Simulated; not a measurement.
Crystal: IrRu.

```
CELL_PARAMETERS angstrom
2.72491 0.00000 0.00000
-1.36246 2.35984 0.00000
0.00000 0.00000 4.33070
ATOMIC_POSITIONS crystal
Ir 0.00000 0.00000 0.50000
Ru 0.66667 0.33333 0.00000
```

The cell comes from a database or a generator and needn't be the stable form of this composition.

Base run:

- Program: an electronic-structure code
- Functional: r2SCAN
- Potentials or basis: all-electron LAPW, scalar-relativistic
- Cutoff: 283 eV
- Density cutoff: 1133 eV
- Basis error allowed: 0.001 eV/atom
- k mesh: 11 × 11 × 6
- Occupations: fermi-dirac, width 0.05 eV
- Spin: no spin polarisation

Its results: pressure -1.8 GPa.

Problem. After a change of settings the same cell gave: pressure -11.9 GPa. Which change was it?
A. functional from r2SCAN to PBEsol
B. functional from r2SCAN to LDA
C. functional from r2SCAN to PBEsol; potentials or basis from all-electron LAPW, scalar-relativistic to all-electron LAPW, non-relativistic
D. functional from r2SCAN to PBEsol; potentials or basis from all-electron LAPW, scalar-relativistic to all-electron PAW datasets made for the crystal

Solution. B.

Not every run made on this cell is shown here.

Time and hardware: 7 timed runs behind this (inputs of 2 atoms) took 50 s to 2 min of wall time each (median 68 s), on one thread of Arm Neoverse V1 or Intel Xeon at 2.5 GHz (Skylake/Cascade Lake). The hosts were shared, and the program was a development build.
